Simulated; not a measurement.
# TmGaC: from a guess to a relaxed structure

The task: take a trial cell of TmGaC to zero force and stress.

Method: DFT PBE, scalar-relativistic, plane waves, PAW; 4f electrons in the core of a trivalent norm-conserving potential.

### Step 1. Starting point

Symmetry: P4/mmm, No. 123, tetragonal system. The conventional cell has a = 3.682 Å, b = 3.682 Å, c = 3.751 Å, α = 90.00°, β = 90.00°, γ = 90.00°. Around Tm (site symmetry 4/mmm) lie 2 Ga at 1.88 Å. Ga (site symmetry 4/mmm) has 2 Tm at 1.88 Å and 4 C at 2.60 Å in its first shell of neighbours. Around C (site symmetry 4/mmm) lie 4 Ga at 2.60 Å.

Coordinates:

```xyz
3
Lattice="3.6824 0.0000 0.0000 0.0000 3.6824 0.0000 0.0000 0.0000 3.7506" Properties=species:S:1:pos:R:3 pbc="T T T"
Tm    1.8412    1.8412    1.8753
Ga    1.8412    1.8412    0.0000
C     0.0000    0.0000    0.0000
```

A structure generator made this guess: species swapped into a database cell of DyCoC (P4/mmm, No. 123), with C on the Dy sites, Tm on the Co sites and Ga on the C sites. Lengths come from tabulated atomic sizes and are only a guess.

### Step 2. A first look at the guess

Contents of input.yaml:

```yaml
crystal:
  lattice:
    - [3.68237, 0.0, 0.0]
    - [0.0, 3.68237, 0.0]
    - [0.0, 0.0, 3.75064942]
  atoms:
    - { symbol: Tm, position: [0.5, 0.5, 0.5] }
    - { symbol: Ga, position: [0.5, 0.5, 0.0] }
    - { symbol: C, position: [0.0, 0.0, 0.0] }
basis:
  ecutwfc: 690
kpoints:
  mp_grid: { grid: [6, 6, 6] }
hamiltonian:
  xc: pbe
  pseudopotentials:
    kind: paw
    paw: { Tm: "pseudopotentials/pbe/nc/lanthanide_3plus/Tm.nc.paw" }
scf:
  occupations: { method: gaussian, width: 0.1 }
  lower_state_search: "off"
output:
  forces: true
  stress: true
  eigenvalues: true
```

Launch:

```console
dft run input.yaml --threads 1 --pin off --max-ram 2560MiB --backend cpu --events-out ev --progress --plain --runs-dir out
```

The log of the run (excerpt; [...] marks lines left out):

```text
[...]
SCF converged after 10 iterations
Free energy (F): -5266.887241 eV
[...]
E sigma→0 (E₀):  -5266.882120 eV
Entropy (-TS):   -0.010242 eV (-3.414 meV/atom)
Fermi energy:    10.498666 eV
[...]
--- Forces (eV/Å), atoms counted from 1 ---
  atom   1  Tm     0.00000000    -0.00000000    -0.00000000
  atom   2  Ga    -0.00000000    -0.00000000    -0.00000000
  atom   3  C      0.00000000     0.00000000     0.00000000
[...]
--- Stress (GPa, compression-positive) ---
      -18.589026      -0.000000      -0.000000
       -0.000000     -18.589026       0.000000
        0.000000       0.000000     206.016480
  P = ⅓ Tr σ = 56.2795 GPa (562.795 kbar)
--- Band table (eV; the first three rows and the last of 40) ---
  k-point 0: bands = ["-42.8031", "-17.1561", "-15.2610", "-15.2610", "-7.0311", "-6.5410", "-6.5410", "-5.4593", "-5.4149", "-0.3863", "6.4168", "9.5900", "9.5900", "10.5469", "10.6464", "10.7785", "13.7102", "13.7102"]
[...]
```

Run time: 7 s. Hardware: 1 thread of Intel Xeon at 2.70GHz, shared host; peak memory 0.38 GiB.

The probe gives pressure 56.3 GPa, largest force 0.00 eV/Å, gap on this mesh none (metal). A guess like this is first relaxed loosely on the coarse mesh.

### Step 3. Rough relaxation on the coarse mesh

input.yaml, as its differences from that of step 2:

```diff
@@ -25 +25,6 @@
   eigenvalues: true
+relax:
+  adjacent_minimum: "off"
+  f_tol: 0.04
+  max_steps: 70
+  cell: { stress_tol: 0.4 }
```

Launch:

```console
dft run input.yaml --threads 1 --pin off --max-ram 2560MiB --backend cpu --events-out ev --progress --plain --runs-dir out
```

The log of the run:

```text
Warning: RAYON_NUM_THREADS=1 ignored (pool sized by the plan → 1); use --threads N
Tm: read from a norm-conserving record beside PAW files; such a site has no one-centre terms, and under a hybrid no exact exchange with its core (scaled_semilocal), whatever hamiltonian.pseudopotentials.frozen_core_exchange says
Engine: dft, x86_64-unknown-linux-gnu
Pseudopotentials: kind: paw
Pseudopotential: Tm, nc, valence charge 11, recommended cutoff 680.284656 eV (normal), <dir>
Pseudopotential: Ga, paw, valence charge 13, recommended cutoff 420 eV (normal), Ga.paw
Pseudopotential: C, paw, valence charge 4, recommended cutoff 420 eV (normal), C.paw
Functional definition: PBE
  parameter kappa = 0.804
  parameter beta = 0.06672455060314922
  exchange = pbe_x(kappa = kappa, mu = beta*pi^2/3)
  correlation = pbe_c(beta = beta)
Crystal: 3 atoms, lattice volume = 50.858 Å³
Basis set: ecut = 690 eV, 2105 PW (Γ), exchange–correlation on 64×64×72 points (8 copies of the dense FFT grid, shifted against one another)
Bands: 18, of which v1, the nominal top of the filled ones, is band 14 counted from 1 (13 counted from 0)
Symmetry: 16 space group operations
Space group: P4/mmm (ITA 123), of the structure as read, at distance tolerance 3.7e-5 Å
k-points: 40 of 216
Non-local potential: Tm, projectors of the file, l = 0: 2, l = 1: 2, l = 2: 2, l = 3: 1
Non-local potential: Ga, projectors of the file, l = 0: 2, l = 1: 2, l = 2: 3, l = 3: 1
Non-local potential: C, projectors of the file, l = 0: 2, l = 1: 2, l = 2: 1
PAW form: soft (Blöchl's): semilocal exchange-correlation on the pseudo side does not see the compensation charge
PAW one-centre angular grid: Ga, 590 points (default); XC on 64 Gauss nodes
PAW one-centre angular grid: C, 110 points (default); XC on 64 Gauss nodes
Initial density: superposition of atomic densities (chi_scale 0.1, normalization cell, long waves kept (reshape's long-wave potential 0.00 eV rms))
Initial wavefunctions: pseudopotential atomic-orbital guess
Functional: x = pbe(κ = 0.804, μ = 0.2195149727645171), c = pbe(β = 0.06672455060314922)
SCF iter   1: F=—  HF=-5268.003289 eV  |F-HF|=—  |Δ(HF+E_count)|=         —  Δρ=8.42e-2  dr2=5.05e0  ethr=3.10e-3  ⟨swp⟩=4.9  Hψ=3951  notcnv=0
preconditioner: auto → Kerker (q_TF=auto, 2.470 Å⁻¹)  [metal: Δε(μ)=0.009 eV  Ē_g=12.217 eV  σ=0.100 eV  W_gap=0.05  n_scr=18 (ndim 8)  ℏωp=23.3 eV  f_vac=0.000  D(μ)=2.00/eV (n_scr^D=18)]
SCF iter   2: F=—  HF=-5267.037735 eV  |F-HF|=—  |Δ(HF+E_count)|=   9.66e-1  Δρ=3.42e-2  dr2=5.91e-1  ethr=3.10e-3  ⟨swp⟩=3.0  Hψ=1463  notcnv=0  defer=1
SCF iter   3: F=—  HF=-5266.926152 eV  |F-HF|=—  |Δ(HF+E_count)|=   1.12e-1  Δρ=1.60e-2  dr2=2.04e-1  ethr=2.11e-3  ⟨swp⟩=2.3  Hψ=1013  notcnv=0  defer=1
SCF iter   4: F=—  HF=-5266.912788 eV  |F-HF|=—  |Δ(HF+E_count)|=   1.34e-2  Δρ=1.10e-2  dr2=5.50e-2  ethr=7.28e-4  ⟨swp⟩=2.2  Hψ=1283  notcnv=0  defer=1
SCF iter   5: F=—  HF=-5266.890564 eV  |F-HF|=—  |Δ(HF+E_count)|=   2.22e-2  Δρ=4.88e-3  dr2=2.15e-2  ethr=1.96e-4  ⟨swp⟩=2.0  Hψ=1287  notcnv=0  defer=1
SCF iter   6: F=—  HF=-5266.887999 eV  |F-HF|=—  |Δ(HF+E_count)|=   2.56e-3  Δρ=2.97e-3  dr2=6.78e-3  ethr=7.67e-5  ⟨swp⟩=2.8  Hψ=1224  notcnv=0  defer=1
SCF iter   7: F=—  HF=-5266.887328 eV  |F-HF|=—  |Δ(HF+E_count)|=   6.70e-4  Δρ=1.01e-3  dr2=7.88e-4  ethr=2.42e-5  ⟨swp⟩=1.0  Hψ=929  notcnv=0  defer=1
SCF iter   8: F=—  HF=-5266.887239 eV  |F-HF|=—  |Δ(HF+E_count)|=   8.90e-5  Δρ=2.63e-4  dr2=5.06e-5  ethr=2.82e-6  ⟨swp⟩=2.5  Hψ=1066  notcnv=0  defer=1
SCF iter   9: F=—  HF=-5266.887241 eV  |F-HF|=—  |Δ(HF+E_count)|=   1.24e-6  Δρ=5.27e-5  dr2=1.56e-6  ethr=1.81e-7  ⟨swp⟩=2.4  Hψ=1134  notcnv=0  defer=1
SCF iter  10: F=-5266.887241 eV  HF=-5266.887241 eV  |F-HF|=7.50e-10  |Δ(HF+E_count)|=   1.07e-7  Δρ=1.13e-5  dr2=5.76e-8  ethr=3.57e-10  ⟨swp⟩=4.8  Hψ=3768  notcnv=0
SCF 1 converged in 10 iterations: F = -5266.887241 eV  dr2 = 5.76e-8
relax step   1: F+E_penalty+E_count = -5266.88724067 eV  Δ(F+E_penalty+E_count) = +0.000e0 eV  max|allowed force component| = 7.941e-29 eV/Å  Δτ_max = 0.0000 Å  P = +56.279 GPa  Ω = 50.858 Å³  (10 SCF iters, dr2 threshold 1.00e-7 eV, accepted)
Crystal: 3 atoms, lattice volume = 52.779 Å³
Basis set: ecut = 690 eV, 2177 PW (Γ), exchange–correlation on 64×64×72 points (8 copies of the dense FFT grid, shifted against one another)
Initial density: handed on by an earlier stage of this run
Initial wavefunctions: those handed on with the density
iter 1 solved again at ethr=1.64e-4 eV; its pass at ethr=3.10e-3 eV (dr2=4.58e-2 eV) is discarded
SCF iter   1: F=—  HF=-5269.750414 eV  |F-HF|=—  |Δ(HF+E_count)|=         —  Δρ=9.09e-3  dr2=4.58e-2  ethr=1.64e-4  ⟨swp⟩=2.0  Hψ=5414  notcnv=0
preconditioner: auto → Kerker (q_TF=auto, 2.455 Å⁻¹)  [metal: Δε(μ)=0.037 eV  Ē_g=12.025 eV  σ=0.100 eV  W_gap=0.20  n_scr=18 (ndim 8)  ℏωp=22.9 eV  f_vac=0.000  D(μ)=1.64/eV (n_scr^D=14)]
SCF iter   2: F=—  HF=-5269.742814 eV  |F-HF|=—  |Δ(HF+E_count)|=   7.60e-3  Δρ=4.72e-3  dr2=6.69e-3  ethr=1.64e-4  ⟨swp⟩=2.2  Hψ=1180  notcnv=0
SCF iter   3: F=—  HF=-5269.742001 eV  |F-HF|=—  |Δ(HF+E_count)|=   8.13e-4  Δρ=2.25e-3  dr2=2.18e-3  ethr=2.39e-5  ⟨swp⟩=2.1  Hψ=1018  notcnv=0
SCF iter   4: F=—  HF=-5269.741831 eV  |F-HF|=—  |Δ(HF+E_count)|=   1.70e-4  Δρ=4.35e-4  dr2=1.66e-4  ethr=7.77e-6  ⟨swp⟩=2.0  Hψ=1169  notcnv=0
SCF iter   5: F=—  HF=-5269.741765 eV  |F-HF|=—  |Δ(HF+E_count)|=   6.62e-5  Δρ=3.75e-4  dr2=7.56e-5  ethr=5.93e-7  ⟨swp⟩=2.8  Hψ=1457  notcnv=0
SCF iter   6: F=—  HF=-5269.741746 eV  |F-HF|=—  |Δ(HF+E_count)|=   1.83e-5  Δρ=8.25e-5  dr2=8.93e-6  ethr=2.70e-7  ⟨swp⟩=2.6  Hψ=1139  notcnv=0
SCF iter   7: F=—  HF=-5269.741745 eV  |F-HF|=—  |Δ(HF+E_count)|=   1.07e-6  Δρ=2.86e-5  dr2=5.45e-7  ethr=3.19e-8  ⟨swp⟩=2.5  Hψ=1102  notcnv=0
SCF iter   8: F=-5269.741745 eV  HF=-5269.741745 eV  |F-HF|=3.21e-9  |Δ(HF+E_count)|=   6.04e-8  Δρ=7.33e-6  dr2=4.25e-8  ethr=1.07e-9  ⟨swp⟩=7.4  Hψ=3986  notcnv=0
SCF 2 converged in 8 iterations: F = -5269.741745 eV  dr2 = 4.25e-8
relax step   2: F+E_penalty+E_count = -5269.74174512 eV  Δ(F+E_penalty+E_count) = -2.855e0 eV  max|allowed force component| = 7.889e-30 eV/Å  Δτ_max = 0.0000 Å  P = +39.942 GPa  Ω = 52.779 Å³  energy of the carried Pulay correction = -2.890e-3 eV  (8 SCF iters, dr2 threshold 3.00e-7 eV, accepted)
Crystal: 3 atoms, lattice volume = 54.204 Å³
Basis set: ecut = 690 eV, 2225 PW (Γ), exchange–correlation on 64×64×72 points (8 copies of the dense FFT grid, shifted against one another)
iter 1 solved again at ethr=3.55e-4 eV; its pass at ethr=3.10e-3 eV (dr2=9.93e-2 eV) is discarded
SCF iter   1: F=—  HF=-5271.977641 eV  |F-HF|=—  |Δ(HF+E_count)|=         —  Δρ=1.09e-2  dr2=1.00e-1  ethr=3.55e-4  ⟨swp⟩=1.9  Hψ=5693  notcnv=0
preconditioner: auto → none  [insulator: Δε(μ)=0.120 eV  Ē_g=11.737 eV  σ=0.100 eV  W_gap=0.52  n_scr=14 (ndim 8)  ℏωp=22.6 eV  f_vac=0.000  D(μ)=1.29/eV (n_scr^D=6)  ε∞_Penn≈4.7]
SCF iter   2: F=—  HF=-5271.956821 eV  |F-HF|=—  |Δ(HF+E_count)|=   2.08e-2  Δρ=3.97e-3  dr2=7.61e-3  ethr=3.55e-4  ⟨swp⟩=2.5  Hψ=1255  notcnv=0
SCF iter   3: F=—  HF=-5271.955321 eV  |F-HF|=—  |Δ(HF+E_count)|=   1.50e-3  Δρ=1.58e-3  dr2=1.88e-3  ethr=2.72e-5  ⟨swp⟩=2.0  Hψ=1280  notcnv=0
SCF iter   4: F=—  HF=-5271.955077 eV  |F-HF|=—  |Δ(HF+E_count)|=   2.44e-4  Δρ=3.56e-4  dr2=3.74e-5  ethr=6.73e-6  ⟨swp⟩=2.0  Hψ=942  notcnv=0
SCF iter   5: F=—  HF=-5271.955104 eV  |F-HF|=—  |Δ(HF+E_count)|=   2.69e-5  Δρ=1.03e-4  dr2=3.58e-6  ethr=1.34e-7  ⟨swp⟩=2.4  Hψ=1312  notcnv=0
SCF iter   6: F=-5271.955105 eV  HF=-5271.955105 eV  |F-HF|=1.21e-7  |Δ(HF+E_count)|=   1.08e-6  Δρ=3.48e-5  dr2=2.77e-7  ethr=1.07e-9  ⟨swp⟩=6.9  Hψ=5264  notcnv=0
SCF 3 converged in 6 iterations: F = -5271.955105 eV  dr2 = 2.77e-7
relax step   3: F+E_penalty+E_count = -5271.95510506 eV  Δ(F+E_penalty+E_count) = -2.213e0 eV  max|allowed force component| = 2.169e-30 eV/Å  Δτ_max = 0.0000 Å  P = +26.589 GPa  Ω = 54.204 Å³  energy of the carried Pulay correction = -5.133e-3 eV  (6 SCF iters, dr2 threshold 3.00e-7 eV, accepted)
[... from here on, the SCF cycles and remarks between the steps are left out ...]
relax step   4: F+E_penalty+E_count = -5273.65249397 eV  Δ(F+E_penalty+E_count) = -1.697e0 eV  max|allowed force component| = 9.598e-30 eV/Å  Δτ_max = 0.0000 Å  P = +17.190 GPa  Ω = 55.034 Å³  energy of the carried Pulay correction = -6.659e-3 eV  (8 SCF iters, dr2 threshold 3.00e-7 eV, accepted)
relax step   5: F+E_penalty+E_count = -5275.25211182 eV  Δ(F+E_penalty+E_count) = -1.600e0 eV  max|allowed force component| = 2.919e-29 eV/Å  Δτ_max = 0.0000 Å  P = +12.540 GPa  Ω = 52.197 Å³  energy of the carried Pulay correction = -3.856e-3 eV  (9 SCF iters, dr2 threshold 3.00e-7 eV, accepted)
relax step   6: F+E_penalty+E_count = -5276.20731170 eV  Δ(F+E_penalty+E_count) = -9.552e-1 eV  max|allowed force component| = 2.646e-30 eV/Å  Δτ_max = 0.0000 Å  P = +7.997 GPa  Ω = 51.651 Å³  energy of the carried Pulay correction = -3.744e-3 eV  (8 SCF iters, dr2 threshold 3.00e-7 eV, accepted)
relax step   7: F+E_penalty+E_count = -5276.87156471 eV  Δ(F+E_penalty+E_count) = -6.643e-1 eV  max|allowed force component| = 1.052e-29 eV/Å  Δτ_max = 0.0000 Å  P = +5.709 GPa  Ω = 50.830 Å³  energy of the carried Pulay correction = -3.280e-3 eV  (8 SCF iters, dr2 threshold 3.00e-7 eV, accepted)
relax step   8: F+E_penalty+E_count = -5277.29172532 eV  Δ(F+E_penalty+E_count) = -4.202e-1 eV  max|allowed force component| = 2.662e-30 eV/Å  Δτ_max = 0.0000 Å  P = +5.058 GPa  Ω = 50.151 Å³  energy of the carried Pulay correction = -2.986e-3 eV  (8 SCF iters, dr2 threshold 3.00e-7 eV, accepted)
relax step   9: F+E_penalty+E_count = -5277.51371633 eV  Δ(F+E_penalty+E_count) = -2.220e-1 eV  max|allowed force component| = 5.982e-30 eV/Å  Δτ_max = 0.0000 Å  P = +3.317 GPa  Ω = 50.609 Å³  energy of the carried Pulay correction = -4.160e-3 eV  (7 SCF iters, dr2 threshold 3.00e-7 eV, accepted)
relax step  10: F+E_penalty+E_count = -5277.60019212 eV  Δ(F+E_penalty+E_count) = -8.648e-2 eV  max|allowed force component| = 9.861e-31 eV/Å  Δτ_max = 0.0000 Å  P = +0.577 GPa  Ω = 52.003 Å³  energy of the carried Pulay correction = -6.506e-3 eV  (7 SCF iters, dr2 threshold 3.00e-7 eV, accepted)
relax step  11: F+E_penalty+E_count = -5277.61069988 eV  Δ(F+E_penalty+E_count) = -1.051e-2 eV  max|allowed force component| = 2.531e-30 eV/Å  Δτ_max = 0.0000 Å  P = -0.053 GPa  Ω = 52.430 Å³  energy of the carried Pulay correction = -7.322e-3 eV  (7 SCF iters, dr2 threshold 3.00e-7 eV, accepted)
relax step  12: F+E_penalty+E_count = -5277.94402868 eV  Δ(F+E_penalty+E_count) = -3.333e-1 eV  max|allowed force component| = 3.172e-30 eV/Å  Δτ_max = 0.0000 Å  P = +2.852 GPa  Ω = 52.430 Å³  stress off target by 8.16e0 GPa  SCF on the basis re-selected at this cell (its energy is not comparable with the rows above)  (8 SCF iters)
relax step  13: F+E_penalty+E_count = -5278.00485359 eV  Δ(F+E_penalty+E_count) = -6.082e-2 eV  max|allowed force component| = 1.288e-29 eV/Å  Δτ_max = 0.0000 Å  P = +0.851 GPa  Ω = 54.231 Å³  energy of the carried Pulay correction = -2.481e-3 eV  (7 SCF iters, dr2 threshold 3.00e-7 eV, accepted)
relax step  14: F+E_penalty+E_count = -5278.02004758 eV  Δ(F+E_penalty+E_count) = -1.519e-2 eV  max|allowed force component| = 2.104e-30 eV/Å  Δτ_max = 0.0000 Å  P = -0.152 GPa  Ω = 55.626 Å³  energy of the carried Pulay correction = -4.893e-3 eV  (8 SCF iters, dr2 threshold 3.00e-7 eV, accepted)
relax step  15: F+E_penalty+E_count = -5278.02066795 eV  Δ(F+E_penalty+E_count) = -6.204e-4 eV  max|allowed force component| = 4.667e-30 eV/Å  Δτ_max = 0.0000 Å  P = +0.002 GPa  Ω = 55.435 Å³  energy of the carried Pulay correction = -4.536e-3 eV  (4 SCF iters, dr2 threshold 3.00e-7 eV, accepted)
Basis set: ecut = 690 eV, 2273 PW (Γ), exchange–correlation on 54×54×108 points (8 copies of the dense FFT grid, shifted against one another)
iter 1 solved again at ethr=2.72e-8 eV; its pass at ethr=3.10e-3 eV (dr2=7.62e-6 eV) is discarded
SCF iter   1: F=—  HF=-5278.027217 eV  |F-HF|=—  |Δ(HF+E_count)|=         —  Δρ=4.00e-4  dr2=5.92e-6  ethr=2.72e-8  ⟨swp⟩=3.6  Hψ=5934  notcnv=0
preconditioner: auto → Kerker (q_TF=auto, 2.435 Å⁻¹)  [metal: Δε(μ)=0.039 eV  Ē_g=11.321 eV  σ=0.100 eV  W_gap=0.22  n_scr=16 (ndim 8)  ℏωp=22.3 eV  f_vac=0.000  D(μ)=2.27/eV (n_scr^D=16)]
SCF iter   2: F=—  HF=-5278.027247 eV  |F-HF|=—  |Δ(HF+E_count)|=   3.05e-5  Δρ=2.09e-4  dr2=1.62e-6  ethr=2.12e-8  ⟨swp⟩=2.8  Hψ=1260  notcnv=0
SCF iter   3: F=—  HF=-5278.027253 eV  |F-HF|=—  |Δ(HF+E_count)|=   6.02e-6  Δρ=2.63e-5  dr2=1.23e-7  ethr=5.79e-9  ⟨swp⟩=2.0  Hψ=1264  notcnv=0
SCF iter   4: F=—  HF=-5278.027253 eV  |F-HF|=—  |Δ(HF+E_count)|=   5.69e-8  Δρ=4.09e-6  dr2=9.20e-9  ethr=4.41e-10  ⟨swp⟩=2.0  Hψ=1094  notcnv=0
SCF iter   5: F=-5278.027253 eV  HF=-5278.027253 eV  |F-HF|=1.07e-10  |Δ(HF+E_count)|=  3.29e-10  Δρ=6.52e-7  dr2=3.28e-10  ethr=6.86e-12  ⟨swp⟩=5.1  Hψ=3092  notcnv=0
SCF 16 converged in 5 iterations: F = -5278.027253 eV  dr2 = 3.28e-10
relax step  16: F+E_penalty+E_count = -5278.02725311 eV  Δ(F+E_penalty+E_count) = -6.585e-3 eV  max|allowed force component| = 7.889e-31 eV/Å  Δτ_max = 0.0000 Å  P = +0.048 GPa  Ω = 55.435 Å³  stress off target by 2.43e-1 GPa  SCF on the basis re-selected at this cell (its energy is not comparable with the rows above)  (5 SCF iters)
basis re-selected at this cell: Δ(F+E_penalty+E_count) = -6.585e-3 eV, ΔP = +0.045 GPa vs the last step (what re-selecting the basis moved, of the pressure what is left beyond the Pulay correction that the steps carried, after the strain that the cell walked since its last selection, with what the two solves' SCF thresholds leave and, on support functions, any second-order correction that the steps lacked; it is no measure of the basis error at this ecutwfc). The dense FFT grid was sized anew with the basis: this SCF ran on 27×27×54 points, the steps before it on 27×27×48, so part of this shift can come from that change (see relax.cell in the input reference). This SCF's stress stands 2.43e-1 GPa from its target on what of the cell is left free (relax.cell.stress_tol is 4.00e-1 GPa) and its largest allowed force component is 7.89e-31 eV/Å (relax.f_tol is 4.00e-2 eV/Å): within both
SCF converged after 5 iterations
Free energy (F): -5278.027253 eV
Harris-Foulkes:  -5278.027253 eV  (|F-HF|=1.07e-10)
Internal energy: -5278.015924 eV  (E = F + TS)
E sigma→0 (E₀):  -5278.021589 eV
Entropy (-TS):   -0.011329 eV (-3.776 meV/atom)
Fermi energy:    10.161607 eV
--- Per-component energies (eV) ---
  E_band       = -170.223782
  E_kinetic    = 509.455042
  E_local      = -2762.451400  (includes V_loc(G=0)·N_el)
  E_nonlocal   = 435.009770
  E_hartree    = 1195.029042
  E_xc         = -432.263006
  E_vxc        = -325.812662  (∫ρ·V_xc dr)
  E_paw        = -2086.900737  (= ΣΔE_a)
  E_vpaw       = -416.482501  (= ΣTr[D̂ρ^β])
  E_aug_tail   = -0.000002  (compensation charges beyond the density's cutoff)
  E_ewald      = -2135.894634
  E_smearing   = -0.011329  (= −TS)
  E_closure    = -0.000000  (closes the sum)
  Σ components = -5278.027253   (vs F -5278.027253, Δ=0.00e0)
--- Forces (eV/Å), atoms counted from 1 ---
  atom   1  Tm     0.00000000     0.00000000     0.00000000
  atom   2  Ga     0.00000000     0.00000000     0.00000000
  atom   3  C      0.00000000     0.00000000     0.00000000
  max |Σ_I F_I| component: 4.73e-30 eV/Å
--- Stress (GPa, compression-positive) ---
       -0.050169      -0.000000       0.000000
       -0.000000      -0.050169       0.000000
        0.000000       0.000000       0.243167
  P = ⅓ Tr σ = 0.0476 GPa (0.476 kbar)
--- Band table (eV; the first three rows and the last of 40) ---
  k-point 0: bands = ["-42.9168", "-15.8926", "-15.2620", "-15.2620", "-5.0220", "-4.6559", "-4.5963", "-4.5963", "-4.4941", "-2.6117", "5.9678", "6.3556", "9.0405", "9.0405", "9.6179", "9.7264", "14.6522", "14.6522"]
  k-point 1: bands = ["-42.9168", "-15.8945", "-15.2622", "-15.2622", "-5.0209", "-4.6559", "-4.5959", "-4.5959", "-4.4940", "-2.5698", "5.1864", "7.1489", "9.0263", "9.0263", "9.6204", "9.9147", "14.0660", "14.7085"]
  k-point 2: bands = ["-42.9167", "-15.8978", "-15.2622", "-15.2622", "-5.0187", "-4.6559", "-4.5952", "-4.5952", "-4.4940", "-2.4827", "4.4982", "7.8157", "8.9983", "8.9983", "9.6255", "10.4636", "13.2184", "14.8154"]
  k-point 39: bands = ["-42.7950", "-16.0476", "-16.0476", "-15.6880", "-5.0147", "-4.6703", "-4.6625", "-4.6625", "-4.3640", "2.1793", "4.9714", "4.9714", "7.4591", "7.8509", "10.3085", "10.8649", "11.6015", "11.6015"]
--- Relaxed structure (14 steps of the walk, 14 accepted, 2 SCFs on fresh bases) ---
  F+E_penalty+E_count = -5278.02725311 eV   max|allowed force component| = 7.889e-31 eV/Å   (the final SCF, on the basis selected at the relaxed cell)
  cell:  # Å, volume = 55.4346 Å³
    - [3.078541955484831, 1.510400800391551e-33, 3.841621372394212e-33]
    - [-5.951876421344924e-34, 3.078541955484831, 2.5362769875881884e-33]
    - [3.522927975541376e-33, 2.583305266026224e-33, 5.849125475643503]
  atoms:
    - { symbol: Tm, position: [0.5, 0.5, 0.5] }
    - { symbol: Ga, position: [0.5, 0.5, -2.4535762828524064e-35] }
    - { symbol: C, position: [8.646799055658684e-35, 1.1135428932924682e-34, 3.246074879761527e-35] }
```

It took 2 min on 1 thread of Intel Xeon at 2.70GHz, shared host; peak memory 0.41 GiB.

Step by step:

| step | E - E(step 1) (eV/cell) | largest force component (eV/Å) | pressure (GPa) | volume (Å³) |
| --- | --- | --- | --- | --- |
| 1 | 0.0000 | 0.0000 | 56.28 | 50.86 |
| 2 | -2.8545 | 0.0000 | 39.94 | 52.78 |
| 3 | -5.0679 | 0.0000 | 26.59 | 54.20 |
| 4 | -6.7653 | 0.0000 | 17.19 | 55.03 |
| 5 | -8.3649 | 0.0000 | 12.54 | 52.20 |
| 6 | -9.3201 | 0.0000 | 8.00 | 51.65 |
| 7 | -9.9843 | 0.0000 | 5.71 | 50.83 |
| 8 | -10.4045 | 0.0000 | 5.06 | 50.15 |
| 9 | -10.6265 | 0.0000 | 3.32 | 50.61 |
| 10 | -10.7130 | 0.0000 | 0.58 | 52.00 |
| 11 | -10.7235 | 0.0000 | -0.05 | 52.43 |
| 12 | -11.0568 | 0.0000 | 2.85 | 52.43 |
| 13 | -11.1176 | 0.0000 | 0.85 | 54.23 |
| 14 | -11.1328 | 0.0000 | -0.15 | 55.63 |
| 15 | -11.1334 | 0.0000 | 0.00 | 55.43 |
| 16 | -11.1400 | 0.0000 | 0.05 | 55.43 |

Step 1 is the start. Steps 12, 16 each repeat the geometry before them on a plane-wave basis chosen anew, so the energy can jump there without any move.

|  | before | after | change |
| --- | --- | --- | --- |
| a (Å) | 3.682 | 3.079 | -16.4 % |
| b (Å) | 3.682 | 3.079 | -16.4 % |
| c (Å) | 3.751 | 5.849 | +55.9 % |
| volume (Å³/atom) | 16.95 | 18.48 | +9.0 % |
| shortest distance (Å) | 1.875 | 2.177 | +16.1 % |
| space group (0.01 Å) | P4/mmm | P4/mmm | same |

Forces and stress were held to the start's 16 operations: a distortion of lower symmetry was not tested.

(Continued in part 2 of 2.)
